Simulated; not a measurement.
# Ti3WC4: further runs on a relaxed guess, part 4 of 4

This session takes a relaxed cell of Ti3WC4 and sets out to compute bands, density of states and charges, tighten the relaxation, compute its phonons and get its elastic tensor.

DFT PBE, scalar-relativistic, plane waves, PAW.

### 5 Strained cells: the elastic tensor

Input file input.yaml:

```yaml
crystal:
  lattice:
    - [-2.1656881938, 2.1656881938, 4.3360625859]
    - [2.1656881938, -2.1656881938, 4.3360625859]
    - [2.1656881938, 2.1656881938, -4.3360625859]
  atoms:
    - { symbol: Ti, position: [0.75, 0.25, 0.5] }
    - { symbol: Ti, position: [0.25, 0.75, 0.5] }
    - { symbol: Ti, position: [0.0, 0.0, 0.0] }
    - { symbol: W, position: [0.5, 0.5, 0.0] }
    - { symbol: C, position: [0.5, 0.0, 0.5] }
    - { symbol: C, position: [0.0, 0.5, 0.5] }
    - { symbol: C, position: [0.2488976445, 0.2488976445, 0.0] }
    - { symbol: C, position: [0.7511023555, 0.7511023555, 0.0] }
basis:
  ecutwfc: 420
kpoints:
  mp_grid: { grid: [12, 12, 12] }
hamiltonian:
  xc: pbe
scf:
  occupations: { method: fermi_dirac, width: 0.15 }
output:
  forces: true
  stress: true
  eigenvalues: true
elastic:
  mode: relaxed_ion
  amplitude: 0.005
  stencil: two_point
```

On the command line:

```bash
$ dft run input.yaml --threads 1 --pin off --max-ram 2560MiB --backend cpu --events-out ev --progress --plain --runs-dir out
```

The program printed:

```text
Warning: RAYON_NUM_THREADS=1 ignored (pool sized by the plan → 1); use --threads N
band count auto-derived: 46 (N_el = 66.0; filled up to band 33; 41 by the electrons, moments and atoms)
Engine: dft, x86_64-unknown-linux-gnu
Pseudopotentials: kind: paw
Pseudopotential: Ti, paw, valence charge 12, recommended cutoff 420 eV (normal), Ti.paw
Pseudopotential: W, paw, valence charge 14, recommended cutoff 420 eV (normal), W.paw
Pseudopotential: C, paw, valence charge 4, recommended cutoff 420 eV (normal), C.paw
Functional definition: PBE
  parameter kappa = 0.804
  parameter beta = 0.06672455060314922
  exchange = pbe_x(kappa = kappa, mu = beta*pi^2/3)
  correlation = pbe_c(beta = beta)
Crystal: 8 atoms, lattice volume = 81.348 Å³
Basis set: ecut = 420 eV, 1591 PW (Γ), exchange–correlation on 72×72×72 points (8 copies of the dense FFT grid, shifted against one another)
Bands: 46, of which v1, the nominal top of the filled ones, is band 33 counted from 1 (32 counted from 0)
Symmetry: 16 space group operations
Space group: I4/mmm (ITA 139), of the structure as read, at distance tolerance 4.3e-5 Å
k-points: 163 of 1728
Non-local potential: Ti, projectors of the file, l = 0: 3, l = 1: 2, l = 2: 3, l = 3: 1
Non-local potential: W, projectors of the file, l = 0: 3, l = 1: 2, l = 2: 2, l = 3: 1
Non-local potential: C, projectors of the file, l = 0: 2, l = 1: 2, l = 2: 1
PAW form: soft (Blöchl's): semilocal exchange-correlation on the pseudo side does not see the compensation charge
PAW one-centre angular grid: Ti, 590 points (default); XC on 64 Gauss nodes
PAW one-centre angular grid: W, 590 points (default); XC on 64 Gauss nodes
PAW one-centre angular grid: C, 110 points (default); XC on 64 Gauss nodes
Initial density: superposition of atomic densities (neutral atoms: chi_scale 0, normalization atom), corrected by the library's trained network
Initial wavefunctions: pseudopotential atomic-orbital guess
Functional: x = pbe(κ = 0.804, μ = 0.2195149727645171), c = pbe(β = 0.06672455060314922)
SCF iter   1: F=—  HF=-18893.123439 eV  |F-HF|=—  |Δ(HF+E_count)|=         —  Δρ=4.47e-3  dr2=3.25e-2  ethr=1.77e-3  ⟨swp⟩=4.9  Hψ=28744  notcnv=0
preconditioner: auto → Kerker (q_TF=auto, 2.635 Å⁻¹)  [metal: Δε(μ)=0.003 eV  Ē_g=7.855 eV  σ=0.150 eV  W_gap=0.00  n_scr=30 (ndim 8)  ℏωp=24.0 eV  f_vac=0.000  D(μ)=2.47/eV (n_scr^D=14)]
SCF iter   2: F=—  HF=-18893.120142 eV  |F-HF|=—  |Δ(HF+E_count)|=   3.30e-3  Δρ=2.55e-3  dr2=1.19e-2  ethr=4.92e-5  ⟨swp⟩=1.0  Hψ=8805  notcnv=0
SCF iter   3: F=—  HF=-18893.118297 eV  |F-HF|=—  |Δ(HF+E_count)|=   1.84e-3  Δρ=4.21e-4  dr2=2.27e-4  ethr=1.80e-5  ⟨swp⟩=2.0  Hψ=8539  notcnv=0
SCF iter   4: F=—  HF=-18893.118242 eV  |F-HF|=—  |Δ(HF+E_count)|=   5.47e-5  Δρ=1.22e-4  dr2=1.52e-5  ethr=3.44e-7  ⟨swp⟩=2.1  Hψ=9581  notcnv=0
SCF iter   5: F=—  HF=-18893.118251 eV  |F-HF|=—  |Δ(HF+E_count)|=   9.03e-6  Δρ=3.07e-5  dr2=6.01e-7  ethr=2.30e-8  ⟨swp⟩=2.2  Hψ=10387  notcnv=0
SCF iter   6: F=—  HF=-18893.118254 eV  |F-HF|=—  |Δ(HF+E_count)|=   2.29e-6  Δρ=5.58e-6  dr2=2.41e-8  ethr=9.10e-10  ⟨swp⟩=2.5  Hψ=11585  notcnv=0
SCF iter   7: F=—  HF=-18893.118254 eV  |F-HF|=—  |Δ(HF+E_count)|=   1.93e-9  Δρ=1.35e-6  dr2=9.69e-10  ethr=3.65e-11  ⟨swp⟩=2.9  Hψ=13262  notcnv=0
SCF iter   8: F=—  HF=-18893.118254 eV  |F-HF|=—  |Δ(HF+E_count)|=  9.82e-11  Δρ=2.17e-7  dr2=2.98e-11  ethr=1.47e-12  ⟨swp⟩=2.0  Hψ=12750  notcnv=0
SCF iter   9: F=—  HF=-18893.118254 eV  |F-HF|=—  |Δ(HF+E_count)|=  3.64e-12  Δρ=4.27e-8  dr2=1.35e-12  ethr=4.52e-14 (applied; sched 1.00e-12)  ⟨swp⟩=2.4  Hψ=10326  notcnv=0
SCF iter  10: F=—  HF=-18893.118254 eV  |F-HF|=—  |Δ(HF+E_count)|=  3.64e-12  Δρ=1.25e-8  dr2=1.98e-13  ethr=1.00e-12  ⟨swp⟩=4.6  Hψ=22309  notcnv=0
SCF iter  11: F=-18893.118254 eV  HF=-18893.118254 eV  |F-HF|=0.00e0  |Δ(HF+E_count)|=  3.64e-12  Δρ=2.53e-9  dr2=3.52e-15  ethr=1.00e-12  ⟨swp⟩=3.5  Hψ=19001  notcnv=0
the search or the solves at the SCF's close seem to have found levels that the self-consistency loop had missed (the run counts 1). By its estimate they hold 4.55e-12 electrons. The energies and the density leave them out; if the run goes on with those levels, later outputs use occupations computed again with them
SCF 1 converged in 11 iterations: F = -18893.118254 eV  dr2 = 3.52e-15
Crystal: 8 atoms, lattice volume = 80.941 Å³
Symmetry: 8 space group operations
k-points: 280 of 1728
Initial density: handed on by an earlier stage of this run
Initial wavefunctions: pseudopotential atomic-orbital guess (no wavefunctions were taken with the density)
iter 1 solved again at ethr=1.13e-4 eV; its pass at ethr=3.10e-3 eV (dr2=7.44e-2 eV) is discarded
SCF iter   1: F=—  HF=-18893.141310 eV  |F-HF|=—  |Δ(HF+E_count)|=         —  Δρ=1.13e-2  dr2=7.60e-2  ethr=1.13e-4  ⟨swp⟩=1.0  Hψ=63537  notcnv=0
preconditioner: auto → Kerker (q_TF=auto, 2.637 Å⁻¹)  [metal: Δε(μ)=0.012 eV  Ē_g=7.956 eV  σ=0.150 eV  W_gap=0.02  n_scr=30 (ndim 8)  ℏωp=24.1 eV  f_vac=0.000  D(μ)=2.42/eV (n_scr^D=14)]
SCF iter   2: F=—  HF=-18893.120745 eV  |F-HF|=—  |Δ(HF+E_count)|=   2.06e-2  Δρ=5.42e-3  dr2=1.79e-2  ethr=1.13e-4  ⟨swp⟩=2.4  Hψ=16126  notcnv=0
SCF iter   3: F=—  HF=-18893.114329 eV  |F-HF|=—  |Δ(HF+E_count)|=   6.42e-3  Δρ=6.24e-4  dr2=3.30e-4  ethr=2.71e-5  ⟨swp⟩=2.4  Hψ=22352  notcnv=0
SCF iter   4: F=—  HF=-18893.114265 eV  |F-HF|=—  |Δ(HF+E_count)|=   6.45e-5  Δρ=1.32e-4  dr2=1.26e-5  ethr=5.00e-7  ⟨swp⟩=2.4  Hψ=19669  notcnv=0
SCF iter   5: F=—  HF=-18893.114274 eV  |F-HF|=—  |Δ(HF+E_count)|=   8.52e-6  Δρ=2.27e-5  dr2=3.31e-7  ethr=1.90e-8  ⟨swp⟩=2.6  Hψ=18676  notcnv=0
SCF iter   6: F=—  HF=-18893.114274 eV  |F-HF|=—  |Δ(HF+E_count)|=   5.70e-7  Δρ=4.79e-6  dr2=1.47e-8  ethr=5.01e-10  ⟨swp⟩=2.4  Hψ=17940  notcnv=0
SCF iter   7: F=—  HF=-18893.114274 eV  |F-HF|=—  |Δ(HF+E_count)|=   1.04e-9  Δρ=9.72e-7  dr2=6.62e-10  ethr=2.23e-11  ⟨swp⟩=2.7  Hψ=21370  notcnv=0
SCF iter   8: F=—  HF=-18893.114274 eV  |F-HF|=—  |Δ(HF+E_count)|=    0.00e0  Δρ=2.46e-7  dr2=2.76e-11  ethr=1.00e-12  ⟨swp⟩=2.0  Hψ=19257  notcnv=0
SCF iter   9: F=—  HF=-18893.114274 eV  |F-HF|=—  |Δ(HF+E_count)|=    0.00e0  Δρ=5.98e-8  dr2=3.70e-12  ethr=4.18e-14 (applied; sched 1.00e-12)  ⟨swp⟩=2.2  Hψ=18815  notcnv=0
SCF iter  10: F=—  HF=-18893.114274 eV  |F-HF|=—  |Δ(HF+E_count)|=  1.09e-11  Δρ=1.57e-8  dr2=2.22e-13  ethr=5.61e-15 (applied; sched 1.00e-12)  ⟨swp⟩=2.0  Hψ=19232  notcnv=0
SCF iter  11: F=-18893.114274 eV  HF=-18893.114274 eV  |F-HF|=0.00e0  |Δ(HF+E_count)|=  7.28e-12  Δρ=2.75e-9  dr2=4.75e-15  ethr=1.00e-12  ⟨swp⟩=4.0  Hψ=34547  notcnv=0
SCF 2 converged in 11 iterations: F = -18893.114274 eV  dr2 = 4.75e-15
relax step   1: F+E_penalty+E_count = -18893.11427410 eV  Δ(F+E_penalty+E_count) = +0.000e0 eV  max|allowed force component| = 9.686e-3 eV/Å  Δτ_max = 0.0000 Å  (11 SCF iters, accepted)
Initial wavefunctions: those handed on with the density
iter 1 solved again at ethr=4.41e-9 eV; its pass at ethr=3.10e-3 eV (dr2=2.91e-6 eV) is discarded
SCF iter   1: F=—  HF=-18893.114267 eV  |F-HF|=—  |Δ(HF+E_count)|=         —  Δρ=5.00e-5  dr2=2.78e-6  ethr=4.41e-9  ⟨swp⟩=1.2  Hψ=44797  notcnv=0
preconditioner: auto → Kerker (q_TF=auto, 2.637 Å⁻¹)  [metal: Δε(μ)=0.001 eV  Ē_g=7.892 eV  σ=0.150 eV  W_gap=0.00  n_scr=30 (ndim 8)  ℏωp=24.1 eV  f_vac=0.000  D(μ)=2.46/eV (n_scr^D=14)]
SCF iter   2: F=—  HF=-18893.114281 eV  |F-HF|=—  |Δ(HF+E_count)|=   1.42e-5  Δρ=2.82e-5  dr2=9.83e-7  ethr=4.21e-9  ⟨swp⟩=1.1  Hψ=12930  notcnv=0
SCF iter   3: F=—  HF=-18893.114280 eV  |F-HF|=—  |Δ(HF+E_count)|=   2.91e-7  Δρ=4.20e-6  dr2=1.75e-8  ethr=1.49e-9  ⟨swp⟩=2.0  Hψ=17140  notcnv=0
SCF iter   4: F=—  HF=-18893.114280 eV  |F-HF|=—  |Δ(HF+E_count)|=   3.84e-9  Δρ=8.48e-7  dr2=4.18e-10  ethr=2.65e-11  ⟨swp⟩=2.0  Hψ=17256  notcnv=0
SCF iter   5: F=—  HF=-18893.114280 eV  |F-HF|=—  |Δ(HF+E_count)|=  1.82e-11  Δρ=1.81e-7  dr2=2.10e-11  ethr=6.34e-13 (applied; sched 1.00e-12)  ⟨swp⟩=2.2  Hψ=18694  notcnv=0
SCF iter   6: F=—  HF=-18893.114280 eV  |F-HF|=—  |Δ(HF+E_count)|=  7.28e-12  Δρ=3.65e-8  dr2=7.73e-13  ethr=3.18e-14 (applied; sched 1.00e-12)  ⟨swp⟩=2.7  Hψ=20924  notcnv=0
SCF iter   7: F=-18893.114280 eV  HF=-18893.114280 eV  |F-HF|=0.00e0  |Δ(HF+E_count)|=  3.64e-12  Δρ=8.43e-9  dr2=5.11e-14  ethr=1.00e-12  ⟨swp⟩=4.0  Hψ=38199  notcnv=0
SCF 3 converged in 7 iterations: F = -18893.114280 eV  dr2 = 5.11e-14
relax step   2: F+E_penalty+E_count = -18893.11428044 eV  Δ(F+E_penalty+E_count) = -6.337e-6 eV  max|allowed force component| = 2.566e-3 eV/Å  Δτ_max = 0.0004 Å  (7 SCF iters, accepted)
SCF iter   1: F=—  HF=-18893.114267 eV  |F-HF|=—  |Δ(HF+E_count)|=         —  Δρ=2.62e-5  dr2=8.16e-7  ethr=8.89e-9  ⟨swp⟩=8.1  Hψ=33984  notcnv=0
preconditioner: auto → Kerker (q_TF=auto, 2.637 Å⁻¹)  [metal: Δε(μ)=0.001 eV  Ē_g=7.893 eV  σ=0.150 eV  W_gap=0.00  n_scr=30 (ndim 8)  ℏωp=24.1 eV  f_vac=0.000  D(μ)=2.46/eV (n_scr^D=14)]
SCF iter   2: F=—  HF=-18893.114281 eV  |F-HF|=—  |Δ(HF+E_count)|=   1.46e-5  Δρ=1.45e-5  dr2=2.82e-7  ethr=1.24e-9  ⟨swp⟩=1.0  Hψ=15122  notcnv=0
SCF iter   3: F=—  HF=-18893.114281 eV  |F-HF|=—  |Δ(HF+E_count)|=   7.25e-8  Δρ=2.30e-6  dr2=5.33e-9  ethr=4.28e-10  ⟨swp⟩=2.0  Hψ=16986  notcnv=0
SCF iter   4: F=—  HF=-18893.114281 eV  |F-HF|=—  |Δ(HF+E_count)|=   1.57e-9  Δρ=4.31e-7  dr2=1.33e-10  ethr=8.08e-12  ⟨swp⟩=2.0  Hψ=17649  notcnv=0
SCF iter   5: F=—  HF=-18893.114281 eV  |F-HF|=—  |Δ(HF+E_count)|=  3.64e-12  Δρ=1.28e-7  dr2=8.05e-12  ethr=2.02e-13 (applied; sched 1.00e-12)  ⟨swp⟩=2.6  Hψ=21114  notcnv=0
SCF iter   6: F=—  HF=-18893.114281 eV  |F-HF|=—  |Δ(HF+E_count)|=    0.00e0  Δρ=2.29e-8  dr2=3.31e-13  ethr=1.22e-14 (applied; sched 1.00e-12)  ⟨swp⟩=2.7  Hψ=22162  notcnv=0
SCF iter   7: F=-18893.114281 eV  HF=-18893.114281 eV  |F-HF|=1.09e-11  |Δ(HF+E_count)|=  7.28e-12  Δρ=5.24e-9  dr2=1.40e-14  ethr=1.00e-12  ⟨swp⟩=4.0  Hψ=36066  notcnv=0
SCF 4 converged in 7 iterations: F = -18893.114281 eV  dr2 = 1.40e-14
relax step   3: F+E_penalty+E_count = -18893.11428113 eV  Δ(F+E_penalty+E_count) = -6.920e-7 eV  max|allowed force component| = 5.371e-5 eV/Å  Δτ_max = 0.0001 Å  (7 SCF iters, accepted)
[... from here on, the SCF cycles and remarks between the steps are left out ...]
relax step   4: F+E_penalty+E_count = -18893.11428113 eV  Δ(F+E_penalty+E_count) = -2.292e-10 eV  max|allowed force component| = 8.407e-6 eV/Å  Δτ_max = 0.0000 Å  (9 SCF iters, accepted)
relax step   1: F+E_penalty+E_count = -18893.11442589 eV  Δ(F+E_penalty+E_count) = +0.000e0 eV  max|allowed force component| = 9.524e-3 eV/Å  Δτ_max = 0.0000 Å  (11 SCF iters, accepted)
relax step   2: F+E_penalty+E_count = -18893.11443262 eV  Δ(F+E_penalty+E_count) = -6.731e-6 eV  max|allowed force component| = 5.830e-5 eV/Å  Δτ_max = 0.0005 Å  (7 SCF iters, accepted)
relax step   3: F+E_penalty+E_count = -18893.11443262 eV  Δ(F+E_penalty+E_count) = -3.092e-10 eV  max|allowed force component| = 2.522e-7 eV/Å  Δτ_max = 0.0000 Å  (10 SCF iters, accepted)
relax step   1: F+E_penalty+E_count = -18893.11433214 eV  Δ(F+E_penalty+E_count) = +0.000e0 eV  max|allowed force component| = 1.773e-2 eV/Å  Δτ_max = 0.0000 Å  (10 SCF iters, accepted)
relax step   2: F+E_penalty+E_count = -18893.11434724 eV  Δ(F+E_penalty+E_count) = -1.510e-5 eV  max|allowed force component| = 4.561e-3 eV/Å  Δτ_max = 0.0007 Å  (7 SCF iters, accepted)
relax step   3: F+E_penalty+E_count = -18893.11434831 eV  Δ(F+E_penalty+E_count) = -1.071e-6 eV  max|allowed force component| = 5.030e-7 eV/Å  Δτ_max = 0.0002 Å  (11 SCF iters, accepted)
relax step   1: F+E_penalty+E_count = -18893.11445186 eV  Δ(F+E_penalty+E_count) = +0.000e0 eV  max|allowed force component| = 1.611e-2 eV/Å  Δτ_max = 0.0000 Å  (10 SCF iters, accepted)
relax step   2: F+E_penalty+E_count = -18893.11446640 eV  Δ(F+E_penalty+E_count) = -1.454e-5 eV  max|allowed force component| = 1.412e-3 eV/Å  Δτ_max = 0.0008 Å  (7 SCF iters, accepted)
relax step   3: F+E_penalty+E_count = -18893.11446651 eV  Δ(F+E_penalty+E_count) = -1.125e-7 eV  max|allowed force component| = 1.239e-7 eV/Å  Δτ_max = 0.0001 Å  (10 SCF iters, accepted)
relax step   1: F+E_penalty+E_count = -18893.11704163 eV  Δ(F+E_penalty+E_count) = +0.000e0 eV  max|allowed force component| = 1.841e-3 eV/Å  Δτ_max = 0.0000 Å  (10 SCF iters, accepted)
relax step   2: F+E_penalty+E_count = -18893.11704179 eV  Δ(F+E_penalty+E_count) = -1.634e-7 eV  max|allowed force component| = 1.252e-3 eV/Å  Δτ_max = 0.0001 Å  (11 SCF iters, accepted)
SCF iter   1: F=—  HF=-18893.117028 eV  |F-HF|=—  |Δ(HF+E_count)|=         —  Δρ=1.07e-5  dr2=1.47e-7  ethr=3.06e-10  ⟨swp⟩=9.1  Hψ=101084  notcnv=0
SCF iter   2: F=—  HF=-18893.117042 eV  |F-HF|=—  |Δ(HF+E_count)|=   1.42e-5  Δρ=6.19e-6  dr2=6.11e-8  ethr=2.23e-10  ⟨swp⟩=2.3  Hψ=32736  notcnv=0
SCF iter   3: F=—  HF=-18893.117042 eV  |F-HF|=—  |Δ(HF+E_count)|=   2.18e-8  Δρ=1.21e-6  dr2=1.40e-9  ethr=9.25e-11  ⟨swp⟩=2.0  Hψ=29318  notcnv=0
SCF iter   4: F=—  HF=-18893.117042 eV  |F-HF|=—  |Δ(HF+E_count)|=  2.91e-10  Δρ=3.25e-7  dr2=1.27e-10  ethr=2.12e-12  ⟨swp⟩=2.0  Hψ=27629  notcnv=0
SCF iter   5: F=—  HF=-18893.117042 eV  |F-HF|=—  |Δ(HF+E_count)|=  2.18e-11  Δρ=9.56e-8  dr2=3.88e-12  ethr=1.92e-13 (applied; sched 1.00e-12)  ⟨swp⟩=2.0  Hψ=29404  notcnv=0
SCF iter   6: F=—  HF=-18893.117042 eV  |F-HF|=—  |Δ(HF+E_count)|=  7.28e-12  Δρ=2.14e-8  dr2=2.29e-13  ethr=5.88e-15 (applied; sched 1.00e-12)  ⟨swp⟩=2.4  Hψ=33220  notcnv=0
SCF iter   7: F=-18893.117042 eV  HF=-18893.117042 eV  |F-HF|=0.00e0  |Δ(HF+E_count)|=  1.09e-11  Δρ=3.75e-9  dr2=8.59e-15  ethr=1.00e-12  ⟨swp⟩=4.0  Hψ=60481  notcnv=0
SCF 21 converged in 7 iterations: F = -18893.117042 eV  dr2 = 8.59e-15
relax step   3: F+E_penalty+E_count = -18893.11704189 eV  Δ(F+E_penalty+E_count) = -9.668e-8 eV  max|allowed force component| = 8.172e-6 eV/Å  Δτ_max = 0.0001 Å  (7 SCF iters, accepted)
iter 1 solved again at ethr=1.00e-12 eV; its pass at ethr=3.10e-3 eV (dr2=1.74e-10 eV) is discarded
SCF iter   1: F=—  HF=-18893.117028 eV  |F-HF|=—  |Δ(HF+E_count)|=         —  Δρ=7.68e-7  dr2=1.74e-10  ethr=1.00e-12  ⟨swp⟩=2.2  Hψ=90883  notcnv=0
SCF iter   2: F=—  HF=-18893.117042 eV  |F-HF|=—  |Δ(HF+E_count)|=   1.42e-5  Δρ=3.29e-7  dr2=3.45e-11  ethr=2.63e-13 (applied; sched 1.00e-12)  ⟨swp⟩=3.0  Hψ=44003  notcnv=0
SCF iter   3: F=—  HF=-18893.117042 eV  |F-HF|=—  |Δ(HF+E_count)|=  1.46e-11  Δρ=2.29e-7  dr2=1.58e-11  ethr=5.23e-14 (applied; sched 1.00e-12)  ⟨swp⟩=1.0  Hψ=21897  notcnv=0
SCF iter   4: F=—  HF=-18893.117042 eV  |F-HF|=—  |Δ(HF+E_count)|=  1.46e-11  Δρ=1.27e-7  dr2=4.62e-12  ethr=2.39e-14 (applied; sched 1.00e-12)  ⟨swp⟩=1.0  Hψ=21917  notcnv=0
SCF iter   5: F=—  HF=-18893.117042 eV  |F-HF|=—  |Δ(HF+E_count)|=  7.28e-12  Δρ=9.92e-8  dr2=2.93e-12  ethr=7.00e-15 (applied; sched 1.00e-12)  ⟨swp⟩=1.0  Hψ=21896  notcnv=0
SCF iter   6: F=—  HF=-18893.117042 eV  |F-HF|=—  |Δ(HF+E_count)|=  7.28e-12  Δρ=8.87e-8  dr2=2.32e-12  ethr=4.44e-15 (applied; sched 1.00e-12)  ⟨swp⟩=1.0  Hψ=21896  notcnv=0
SCF iter   7: F=—  HF=-18893.117042 eV  |F-HF|=—  |Δ(HF+E_count)|=    0.00e0  Δρ=5.69e-8  dr2=9.49e-13  ethr=3.52e-15 (applied; sched 1.00e-12)  ⟨swp⟩=1.0  Hψ=21896  notcnv=0
SCF iter   8: F=—  HF=-18893.117042 eV  |F-HF|=—  |Δ(HF+E_count)|=    0.00e0  Δρ=1.85e-8  dr2=1.05e-13  ethr=1.44e-15 (applied; sched 1.00e-12)  ⟨swp⟩=2.4  Hψ=28289  notcnv=0
iter 9 did not close the SCF: its close was put off for the readings that it lacked (scf_convergence_deferred on its scf_iter line)
SCF iter   9: F=-18893.117042 eV  HF=-18893.117042 eV  |F-HF|=3.64e-12  |Δ(HF+E_count)|=  3.64e-12  Δρ=1.77e-8  dr2=9.68e-14  ethr=1.60e-16 (applied; sched 1.00e-12)  ⟨swp⟩=1.1  Hψ=21920  notcnv=0
iter 10 did not close the SCF: its close was put off for the readings that it lacked (scf_convergence_deferred on its scf_iter line)
SCF iter  10: F=-18893.117042 eV  HF=-18893.117042 eV  |F-HF|=3.64e-12  |Δ(HF+E_count)|=  7.28e-12  Δρ=3.13e-10  dr2=8.12e-17  ethr=1.52e-16 (applied; sched 1.00e-12)  ⟨swp⟩=2.0  Hψ=30102  notcnv=0
iter 11 did not close the SCF: its close was put off for the readings that it lacked (scf_convergence_deferred on its scf_iter line)
SCF iter  11: F=-18893.117042 eV  HF=-18893.117042 eV  |F-HF|=0.00e0  |Δ(HF+E_count)|=  3.64e-12  Δρ=4.47e-11  dr2=1.35e-18  ethr=1.52e-16 (applied; sched 1.00e-12)  ⟨swp⟩=1.0  Hψ=21896  notcnv=0
iter 12 did not close the SCF: its close was put off for the readings that it lacked (scf_convergence_deferred on its scf_iter line)
SCF iter  12: F=-18893.117042 eV  HF=-18893.117042 eV  |F-HF|=3.64e-12  |Δ(HF+E_count)|=    0.00e0  Δρ=1.32e-11  dr2=1.39e-19  ethr=1.52e-16 (applied; sched 1.00e-12)  ⟨swp⟩=1.0  Hψ=21896  notcnv=0
SCF iter  13: F=-18893.117042 eV  HF=-18893.117042 eV  |F-HF|=7.28e-12  |Δ(HF+E_count)|=  3.64e-12  Δρ=3.08e-12  dr2=8.22e-21  ethr=1.00e-12  ⟨swp⟩=1.0  Hψ=45696  notcnv=0
SCF 22 converged in 13 iterations: F = -18893.117042 eV  dr2 = 8.22e-21
iter 1 solved again at ethr=1.36e-5 eV; its pass at ethr=3.10e-3 eV (dr2=8.96e-3 eV) is discarded
SCF iter   1: F=—  HF=-18893.120532 eV  |F-HF|=—  |Δ(HF+E_count)|=         —  Δρ=4.82e-3  dr2=8.92e-3  ethr=1.36e-5  ⟨swp⟩=1.1  Hψ=108447  notcnv=0
SCF iter   2: F=—  HF=-18893.117947 eV  |F-HF|=—  |Δ(HF+E_count)|=   2.59e-3  Δρ=2.48e-3  dr2=2.63e-3  ethr=1.35e-5  ⟨swp⟩=1.0  Hψ=21902  notcnv=0
SCF iter   3: F=—  HF=-18893.117032 eV  |F-HF|=—  |Δ(HF+E_count)|=   9.15e-4  Δρ=1.97e-4  dr2=2.66e-5  ethr=3.99e-6  ⟨swp⟩=2.5  Hψ=38431  notcnv=0
SCF iter   4: F=—  HF=-18893.117043 eV  |F-HF|=—  |Δ(HF+E_count)|=   1.10e-5  Δρ=4.48e-5  dr2=1.65e-6  ethr=4.03e-8  ⟨swp⟩=2.5  Hψ=32907  notcnv=0
SCF iter   5: F=—  HF=-18893.117042 eV  |F-HF|=—  |Δ(HF+E_count)|=   9.31e-7  Δρ=7.13e-6  dr2=3.49e-8  ethr=2.50e-9  ⟨swp⟩=2.0  Hψ=28951  notcnv=0
SCF iter   6: F=—  HF=-18893.117042 eV  |F-HF|=—  |Δ(HF+E_count)|=   5.17e-9  Δρ=1.67e-6  dr2=1.44e-9  ethr=5.28e-11  ⟨swp⟩=2.3  Hψ=33991  notcnv=0
Step cancelled. What follows is not a result of the run: it is the report of the last solve that finished, which converged after 13 SCF iterations.
Free energy (F): -18893.117042 eV
Harris-Foulkes:  -18893.117042 eV  (|F-HF|=7.28e-12)
Internal energy: -18892.934676 eV  (E = F + TS)
E sigma→0 (E₀):  -18893.025859 eV
Entropy (-TS):   -0.182366 eV (-22.796 meV/atom)
Fermi energy:    16.948196 eV
--- Per-component energies (eV) ---
  E_band       = -391.904128
  E_kinetic    = 1629.155615
  E_local      = -2972.892293  (includes V_loc(G=0)·N_el)
  E_nonlocal   = 121.856380
  E_hartree    = 1169.967688
  E_xc         = -758.672959
  E_vxc        = -852.587422  (∫ρ·V_xc dr)
  E_paw        = -12097.253374  (= ΣΔE_a)
  E_vpaw       = -657.372166  (= ΣTr[D̂ρ^β])
  E_aug_tail   = 0.000382  (compensation charges beyond the density's cutoff)
  E_ewald      = -5985.096116
  E_smearing   = -0.182366  (= −TS)
  E_closure    = 0.000000  (closes the sum)
  Σ components = -18893.117042   (vs F -18893.117042, Δ=0.00e0)
--- Forces (eV/Å), atoms counted from 1 ---
  atom   1  Ti     0.00000000     0.00000192    -0.00000817
  atom   2  Ti     0.00000000    -0.00000192     0.00000817
  atom   3  Ti     0.00000000     0.00000000    -0.00000000
  atom   4  W      0.00000000    -0.00000000     0.00000000
  atom   5  C      0.00000000     0.00000000     0.00000000
  atom   6  C      0.00000000     0.00000000     0.00000000
  atom   7  C      0.00000000    -0.00000096     0.00000417
  atom   8  C      0.00000000     0.00000096    -0.00000417
  max |Σ_I F_I| component: 1.69e-21 eV/Å
--- Stress (GPa, compression-positive) ---
        0.000772       0.000000       0.000000
        0.000000       0.006634       0.950362
        0.000000       0.950362       0.002462
  P = ⅓ Tr σ = 0.0033 GPa (0.033 kbar)
End of that report.
Error: SIGTERM received: cancelled by the caller after 6 completed SCF iterations
```

It took 33 min on 1 thread of AMD EPYC (Zen 3), shared host.

Time ran out before the run ended; nothing from it is used below.

### 6 Summary of results

This closing draws on all 4 parts.

| quantity | value |
| --- | --- |
| gap | none (metal) |
| states at the Fermi level | 2.18 per eV per cell |
| Bader charges | Ti +1.68 to +1.69, W +1.71, C -1.70 to -1.67 e |

What this shows: There is no gap at this level. Of the projected weight within 0.25 eV of the Fermi level, the largest part is Ti 3d (47 %) and C 2p (28 %). Bader charges reach 1.7 e, so charge transfer in this metal is strong. Spin-orbit coupling is left out, which matters for the bands of W.
